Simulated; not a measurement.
# CH₃Cl₂OSb: a spread of methods and bases

Aim: run CH₃Cl₂OSb under a spread of inputs, and see what each costs and gives.

The runs use an electronic-structure code, Gaussian basis; the settings change from run to run.

## Step 1: The molecule

An earlier PBE0-D4 in a triple-zeta def2 set relaxation fixed the geometry. Sb takes a core potential in def2 sets; no spin-orbit term is included.

SMILES `C[O][Sb]([Cl])[Cl]`, 8 atoms, charge 0, spin multiplicity 1.

Atoms are counted from 1 here; the program's logs count them from 0.

Bond lengths: C1–O2 1.416 Å, C1–H6 1.094 Å, C1–H7 1.091 Å, C1–H8 1.094 Å, O2–Sb3 1.925 Å, Sb3–Cl4 2.351 Å, Sb3–Cl5 2.351 Å. Angles: O2–C1–H6 111.3°, O2–C1–H7 107.2°, O2–C1–H8 111.3°, H6–C1–H7 109.0°, H6–C1–H8 109.0°, H7–C1–H8 109.0°, C1–O2–Sb3 124.4°, O2–Sb3–Cl4 98.1°, O2–Sb3–Cl5 98.1°, Cl4–Sb3–Cl5 96.0°.

## Step 2: SPW92/def2-SVP

This run has charge +1, multiplicity 2, the search for lower states set to full.

File in.yaml:

```yaml
crystal:
  periodic: [false, false, false]
  atoms:
    - {symbol: C, position_ang: [-0.827990, -0.744206, -0.130617]}
    - {symbol: O, position_ang: [0.433939, -0.928491, 0.485057]}
    - {symbol: Sb, position_ang: [1.786141, 0.434818, 0.624587]}
    - {symbol: Cl, position_ang: [0.425346, 2.166495, 1.447677]}
    - {symbol: Cl, position_ang: [1.767162, 1.149319, -1.615236]}
    - {symbol: H, position_ang: [-0.720092, -0.488486, -1.188735]}
    - {symbol: H, position_ang: [-1.369427, -1.688152, -0.046540]}
    - {symbol: H, position_ang: [-1.402879, 0.041604, 0.368107]}
basis:
  gaussian: {orbitals: def2-SVP}
total_charge: 1
magnetization: {spin_polarized: true, initial_magnetization: 1}
hamiltonian: {xc: {name: SPW92}}
scf: {lower_state_search: full}
```

Run with:

```bash
$ dft run in.yaml --threads 4 --pin off --events-out ev --progress --plain --max-ram 10444MiB
```

What it wrote:

```text
Functional definition: SPW92
  name "SPW92"
  cite "Dirac, Proc. Camb. Phil. Soc. 26, 376 (1930) doi:10.1017/S0305004100016108"
  cite "Slater, Phys. Rev. 81, 385 (1951) doi:10.1103/PhysRev.81.385"
  cite "Perdew & Wang, Phys. Rev. B 45, 13244 (1992) doi:10.1103/PhysRevB.45.13244"
  exchange = slater_x
  correlation = pw_c
1181 factors; their error is unknown
mean field evaluation 1: about -34565.6835 eV, gradient 5.9e1 eV
mean field evaluation 2: about -34331.7757 eV, gradient 1.7e2 eV
mean field evaluation 4: about -34571.1476 eV, gradient 4.5e1 eV
mean field evaluation 8: about -34580.8002 eV, gradient 1.3e1 eV
mean field evaluation 16: about -34565.6842 eV, gradient 5.9e1 eV
mean field evaluation 32: about -34582.0871 eV, gradient 1.2e-5 eV
mean field evaluation 64: about -34581.5103 eV, gradient 5.1e0 eV
mean field evaluation 96: about -34564.2347 eV, gradient 4.8e1 eV
mean field evaluation 128: about -34582.0505 eV, gradient 3.5e-1 eV
mean field evaluation 160: about -34581.3806 eV, gradient 6.3e0 eV
mean field -34582.08871700 eV, -1270.8683197680 hartree, gradient 3.1e-6 eV, S^2 0.751540; 22 other end points of the search recorded, 0 dependent functions left out
reference -34582.08874810 eV, -1270.8683209110 hartree; 37, 36 occupied and 68, 69 virtual orbitals, 1181 factors
Total energy: -34582.08874810 eV, -1270.8683209110 hartree
```

Run time: 8 s. Hardware: 4 threads of Arm Neoverse V1, shared host.

⟨S²⟩ 0.752.

## Step 3: SPW92/x2c-TZVPPall

Set apart from the defaults: atoms shaken by 0.03 Å.

File in.yaml:

```yaml
crystal:
  periodic: [false, false, false]
  atoms:
    - {symbol: C, position_ang: [-0.860209, -0.751120, -0.141967]}
    - {symbol: O, position_ang: [0.383509, -0.856797, 0.472193]}
    - {symbol: Sb, position_ang: [1.796232, 0.397040, 0.589079]}
    - {symbol: Cl, position_ang: [0.462286, 2.188417, 1.436708]}
    - {symbol: Cl, position_ang: [1.764017, 1.128069, -1.579059]}
    - {symbol: H, position_ang: [-0.691081, -0.472410, -1.187737]}
    - {symbol: H, position_ang: [-1.358657, -1.756455, -0.007645]}
    - {symbol: H, position_ang: [-1.425793, 0.046810, 0.382328]}
basis:
  gaussian: {orbitals: x2c-TZVPPall}
hamiltonian: {xc: {name: SPW92}}
output: {forces: true}
```

Same command.

What it wrote, shortened:

```text
Functional definition: SPW92
  name "SPW92"
  cite "Dirac, Proc. Camb. Phil. Soc. 26, 376 (1930) doi:10.1017/S0305004100016108"
  cite "Slater, Phys. Rev. 81, 385 (1951) doi:10.1103/PhysRev.81.385"
  cite "Perdew & Wang, Phys. Rev. B 45, 13244 (1992) doi:10.1103/PhysRevB.45.13244"
[...]
1585 factors; their error is unknown
[...]
mean field -204342.08477025 eV, -7509.4331072670 hartree, gradient 9.2e-6 eV, S^2 0.000000; 0 other end points of the search recorded, 0 dependent functions left out
[...]
reference -204342.08480505 eV, -7509.4331085458 hartree; 51, 51 occupied and 197, 197 virtual orbitals, 1585 factors
Total energy: -204342.08480505 eV, -7509.4331085458 hartree
Relativity: scalar
Atom 0 at    -0.860209    -0.751120    -0.141967 Å, force    -0.166341    -0.152689     0.538337 eV/Å
Atom 1 at     0.383509    -0.856797     0.472193 Å, force     0.412395    -0.984444     0.510744 eV/Å
Atom 2 at     1.796232     0.397040     0.589079 Å, force     0.070126     0.553187     0.920963 eV/Å
Atom 3 at     0.462286     2.188417     1.436708 Å, force     0.238280    -0.262185    -0.121520 eV/Å
Atom 4 at     1.764017     1.128069    -1.579059 Å, force    -0.018207     0.242347    -0.811503 eV/Å
Atom 5 at    -0.691081    -0.472410    -1.187737 Å, force    -0.450493    -0.088641    -0.395249 eV/Å
Atom 6 at    -1.358657    -1.756455    -0.007645 Å, force     0.179344     0.863981    -0.364567 eV/Å
Atom 7 at    -1.425793     0.046810     0.382328 Å, force    -0.265104    -0.171556    -0.277205 eV/Å
Dipole moment:     0.154312    -0.331742     0.046360 e Å
```

Run time: 2.5 s. Hardware: 4 threads of Arm Neoverse V1, shared host.

Largest force 1.183 eV/Å, dipole 1.77 D.

## Step 4: B97/def2-SVPD

File in.yaml:

```yaml
crystal:
  periodic: [false, false, false]
  atoms:
    - {symbol: C, position_ang: [-0.827990, -0.744206, -0.130617]}
    - {symbol: O, position_ang: [0.433939, -0.928491, 0.485057]}
    - {symbol: Sb, position_ang: [1.786141, 0.434818, 0.624587]}
    - {symbol: Cl, position_ang: [0.425346, 2.166495, 1.447677]}
    - {symbol: Cl, position_ang: [1.767162, 1.149319, -1.615236]}
    - {symbol: H, position_ang: [-0.720092, -0.488486, -1.188735]}
    - {symbol: H, position_ang: [-1.369427, -1.688152, -0.046540]}
    - {symbol: H, position_ang: [-1.402879, 0.041604, 0.368107]}
basis:
  gaussian: {orbitals: def2-SVPD}
hamiltonian: {xc: {name: B97}}
output: {forces: true}
```

Launched as before.

What it wrote, shortened:

```text
Functional definition: B97
  name "B97"
  cite "Becke, J. Chem. Phys. 107, 8554 (1997) doi:10.1063/1.475007"
[...]
      + integral(e_c_pw_opposite_spin*poly(b97_u_opposite, cos0, cos1, cos2))
1566 factors; integrals over basis functions are off by at most 1.1e-3 eV
[...]
mean field -34704.92421562 eV, -1275.3824410816 hartree, gradient 3.4e-5 eV, S^2 0.000000; 0 other end points of the search recorded, 0 dependent functions left out
[...]
reference -34704.92424618 eV, -1275.3824422044 hartree; 37, 37 occupied and 116, 116 virtual orbitals, 1566 factors
Total energy: -34704.92424618 eV, -1275.3824422044 hartree
Atom 0 at    -0.827990    -0.744206    -0.130617 Å, force    -0.008175    -0.112536     0.033661 eV/Å
Atom 1 at     0.433939    -0.928491     0.485057 Å, force    -0.667943    -0.808317    -0.022996 eV/Å
Atom 2 at     1.786141     0.434818     0.624587 Å, force     1.448371    -0.034172     0.646367 eV/Å
Atom 3 at     0.425346     2.166495     1.447677 Å, force    -0.497715     0.671487     0.338913 eV/Å
Atom 4 at     1.767162     1.149319    -1.615236 Å, force     0.027170     0.273870    -0.859728 eV/Å
Atom 5 at    -0.720092    -0.488486    -1.188735 Å, force     0.026690     0.061266    -0.291943 eV/Å
Atom 6 at    -1.369427    -1.688152    -0.046540 Å, force    -0.166663    -0.259472     0.014927 eV/Å
Atom 7 at    -1.402879     0.041604     0.368107 Å, force    -0.161735     0.207874     0.140800 eV/Å
Dipole moment:     0.139861    -0.285792     0.155806 e Å
```

It took 7 s on 4 threads of Arm Neoverse V1, shared host.

Largest force 1.586 eV/Å, dipole 1.70 D.

## Step 5: MP2/ANO-RCC-VTZP

This run has a point charge of 2.00 e beside it.

Edit in.yaml of step 4 so:

```diff
@@ -12,4 +12,5 @@
 basis:
-  gaussian: {orbitals: def2-SVPD}
-hamiltonian: {xc: {name: B97}}
+  gaussian: {orbitals: ANO-RCC-VTZP, point_charges: [{charge: 2.00, position_ang: [5.018, 0.750, 0.413]}]}
+hamiltonian: {xc: {name: HF}}
+correlation: {method: mp2}
 output: {forces: true}
```

Launched as before.

What it wrote, shortened:

```text
Functional definition: HF
  name "HF"
  cite "Fock, Z. Phys. 61, 126 (1930) doi:10.1007/BF01340294"
  parent pbe
[...]
1567 factors; integrals over basis functions are off by at most 1.2e-3 eV
[...]
mean field -204480.55529702 eV, -7514.5218052670 hartree, gradient 4.2e-6 eV, S^2 0.000000; 1 other end points of the search recorded, 0 dependent functions left out
30 core orbitals not correlated: weight in the atoms' cores, before any rotation towards them, 1.000 or more for the frozen orbitals, at most 0.000 for the correlated occupied ones
reference -204480.55529702 eV, -7514.5218052670 hartree; 21, 21 occupied and 187, 187 virtual orbitals, 1567 factors
second order -36.76345088 eV of doubles, -0.00000000 eV of singles
[...]
Total energy: -204517.31874790 eV, -7515.8728371678 hartree
Relativity: scalar
Atom 0 at    -0.827990    -0.744206    -0.130617 Å, force    -1.137333     0.968823    -0.848557 eV/Å
Atom 1 at     0.433939    -0.928491     0.485057 Å, force     2.184165    -0.436896     1.140088 eV/Å
Atom 2 at     1.786141     0.434818     0.624587 Å, force    -1.035988     1.092298    -1.362398 eV/Å
Atom 3 at     0.425346     2.166495     1.447677 Å, force     1.240534    -0.932707    -0.180356 eV/Å
Atom 4 at     1.767162     1.149319    -1.615236 Å, force     0.531155    -0.190595     0.761738 eV/Å
Atom 5 at    -0.720092    -0.488486    -1.188735 Å, force     0.033738    -0.096363     0.157617 eV/Å
Atom 6 at    -1.369427    -1.688152    -0.046540 Å, force     0.362814     0.002270     0.153596 eV/Å
Atom 7 at    -1.402879     0.041604     0.368107 Å, force     0.133127    -0.164767     0.010600 eV/Å
Dipole moment:    -1.851720    -0.241015     0.028056 e Å
```

Run time: 31 s. Hardware: 4 threads of Arm Neoverse V1, shared host; peak memory 1.2 GiB.

Largest force 2.502 eV/Å, dipole 8.97 D.

## Step 6: wB97X/def2-TZVP

Edit in.yaml of step 5 so:

```diff
@@ -12,5 +12,4 @@
 basis:
-  gaussian: {orbitals: ANO-RCC-VTZP, point_charges: [{charge: 2.00, position_ang: [5.018, 0.750, 0.413]}]}
-hamiltonian: {xc: {name: HF}}
-correlation: {method: mp2}
+  gaussian: {orbitals: def2-TZVP}
+hamiltonian: {xc: {name: wB97X}}
 output: {forces: true}
```

Launched as before.

What it wrote, shortened:

```text
Functional definition: wB97X
  name "wB97X"
  cite "Chai & Head-Gordon, J. Chem. Phys. 128, 084106 (2008) doi:10.1063/1.2834918"
  cite "Becke, J. Chem. Phys. 107, 8554 (1997) doi:10.1063/1.475007"
[...]
  # The coefficients of nought are those of the uniform gas.
[...]
      + exact_x_lr(omega)
[...]
      + integral(e_c_pw_opposite_spin*poly(b97_u_opposite, 1, cos1, cos2, cos3, cos4))
1425 factors; their error is unknown
291 factors; integrals over basis functions are off by at most 3.5e-5 eV
[...]
mean field -34720.93657654 eV, -1275.9708844919 hartree, gradient 5.6e-5 eV, S^2 0.000000; 0 other end points of the search recorded, 0 dependent functions left out
[...]
reference -34720.93654338 eV, -1275.9708832733 hartree; 37, 37 occupied and 167, 167 virtual orbitals, 1425 factors
Total energy: -34720.93654338 eV, -1275.9708832733 hartree
Atom 0 at    -0.827990    -0.744206    -0.130617 Å, force    -0.162170    -0.050396    -0.055053 eV/Å
Atom 1 at     0.433939    -0.928491     0.485057 Å, force     0.159785     0.099934     0.037831 eV/Å
Atom 2 at     1.786141     0.434818     0.624587 Å, force    -0.052715     0.015880    -0.027951 eV/Å
Atom 3 at     0.425346     2.166495     1.447677 Å, force     0.034230    -0.065497    -0.034659 eV/Å
Atom 4 at     1.767162     1.149319    -1.615236 Å, force    -0.013870    -0.029107     0.074457 eV/Å
Atom 5 at    -0.720092    -0.488486    -1.188735 Å, force     0.011100    -0.003983     0.013961 eV/Å
Atom 6 at    -1.369427    -1.688152    -0.046540 Å, force     0.006536     0.041416    -0.011529 eV/Å
Atom 7 at    -1.402879     0.041604     0.368107 Å, force     0.017104    -0.008248     0.002944 eV/Å
Dipole moment:     0.156615    -0.281095     0.161540 e Å
```

It took 8.5 s on 4 threads of Arm Neoverse V1, shared host; peak memory 0.8 GiB.

Largest force 0.192 eV/Å, dipole 1.73 D.

[end of part 1 of 2]
